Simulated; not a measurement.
# K2NaCl3: a relaxation, part 3 of 3

Aim: relax the cell and atoms of K2NaCl3.

DFT PBEsol, scalar-relativistic, plane waves, PAW.

## Step 4: A further run, with the input changed

File input.yaml:

```yaml
crystal:
  lattice:
    - [-1.50756221, 1.50756221, 6.31293751]
    - [1.50756221, -1.50756221, 6.31293751]
    - [1.50756221, 1.50756221, -6.31293751]
  atoms:
    - { symbol: K, position: [0.334033839, 0.334033839, 0.0] }
    - { symbol: K, position: [0.665966161, 0.665966161, 0.0] }
    - { symbol: Na, position: [0.0, 0.0, 0.0] }
    - { symbol: Cl, position: [0.8412678259, 0.8412678259, 0.0] }
    - { symbol: Cl, position: [0.1587321741, 0.1587321741, 0.0] }
    - { symbol: Cl, position: [0.5, 0.5, 0.0] }
basis:
  ecutwfc: 420
kpoints:
  mp_grid: { grid: [8, 8, 8] }
hamiltonian:
  xc: pbesol
scf:
  occupations: { method: gaussian, width: 0.02 }
  max_iter: 50
output:
  forces: true
  eigenvalues: true
  stress: true
```

Launch:

```sh
> dft run input.yaml --threads 4 --pin off --max-ram 9216MiB --backend cpu --events-out ev --progress --plain --runs-dir out
```

Log, cut to the lines that bear on the results:

```text
Warning: RAYON_NUM_THREADS=4 ignored (pool sized by the plan → 4); use --threads N
[...]
Pseudopotentials: kind: paw
Pseudopotential: K, paw, valence charge 9, recommended cutoff 420 eV (normal), K.paw
Pseudopotential: Na, paw, valence charge 9, recommended cutoff 420 eV (normal), Na.paw
Pseudopotential: Cl, paw, valence charge 7, recommended cutoff 420 eV (normal), Cl.paw
Functional definition: PBEsol
[...]
Crystal: 6 atoms, lattice volume = 57.391 Å³
[...]
  atom   3  Na     0.00000000     0.00000000    -0.00000000
  atom   4  Cl     0.00000000     0.00000000     1.76074544
  atom   5  Cl     0.00000000     0.00000000    -1.76074544
  atom   6  Cl    -0.00000000     0.00000000     0.00000000
[...]
--- Stress (GPa, compression-positive) ---
      254.407459       0.000000       0.000000
        0.000000     254.407459       0.000000
        0.000000       0.000000     273.896750
  P = ⅓ Tr σ = 260.9039 GPa (2609.039 kbar)
--- Band table (eV; the first three rows and the last of 59) ---
[...]
```

Wall time 1.1 s (4 threads of Intel Xeon 6975P-C (Granite Rapids), shared host); peak memory 0.42 GiB.

## Step 5: Checking the result

This run ends as converged. It gives a pressure of 261 GPa and a largest force of 4.2 eV/Å, far from the sound run.

All distances are much too short, so cores begin to overlap. The shortest distance in the input is 2.00 Å, between atoms 3 (Na) and 4 (Cl).

Remedy: use the intended lattice or bond lengths.

```tsv
run	ending	energy change	pressure (GPa)	gap (eV)	force (eV/Å)	cycles	time
step 3	converged	0	0.0	4.89	0.00	-	20 s
altered	converged	+5.71 eV/atom	260.9	0.00	4.18	7	1.1 s
```

Changing the structure moves the energy by +5.71 eV/atom, and the pressure goes from 0.0 to 260.9 GPa, the gap on the mesh closes (it was 4.89 eV) and the largest force goes from 0.00 to 4.18 eV/Å.

## Step 6: What came out

The summary covers parts 1 to 3. Changes of volume or cell count from the first structure of part 1.

| quantity | value |
| --- | --- |
| relaxed cell (conventional) | a = 4.307 Å, b = 4.307 Å, c = 18.037 Å, α = 90.00°, β = 90.00°, γ = 90.00° |
| space group (0.01 Å) | I4/mmm (No. 139) |
| volume | 27.89 Å³/atom |
| formation energy (elements from runs with the same settings, not shown) | -1.92 eV/atom |
| gap on the mesh | 4.89 eV |
| step 4, run with an altered structure (against step 3) | converged, 7 SCF cycles; not a sound result |

In words: The cell shrank by 6.0 % in volume on relaxing.

These are semilocal Kohn-Sham gaps, which aren't the measured quantity. Such gaps usually fall short of the measured ones.
